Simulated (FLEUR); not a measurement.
HfB: equation of state with PBE

HfB:

```
Hf B
1.0
     0.00000    2.31000    2.31000
     2.31000    0.00000    2.31000
     2.31000    2.31000    0.00000
Hf B
1 1
Cartesian
  2.3100 2.3100 2.3100
  0.0000 0.0000 0.0000
```

```json
{
 "Program": "FLEUR MaX-R8.1 (later development tree)",
 "Task": "equation of state",
 "Functional": "PBE",
 "Potentials or basis": "all-electron",
 "Basis": "FLAPW",
 "Kmax": "4.8 1/bohr",
 "k mesh": "10 × 10 × 10",
 "Occupations": "fermi-dirac, width 0.05 eV",
 "Spin": "no spin polarisation"
}
```

| Item | Value |
| --- | --- |
| Equilibrium volume | 14.13 Å³/atom (rough: see the caveat) |
| Bulk modulus | 167 GPa (rough) |

Energy against volume, from the lowest point:
```tsv
volume (Å³/atom)	energy (meV/atom)
11.587	280.44
11.833	211.22
12.326	102.12
12.819	26.76
13.066	0.00
```

Caveat: the minimum lies near or beyond the end of the volumes run. Spin-orbit coupling is left out, which matters for the levels of Hf.
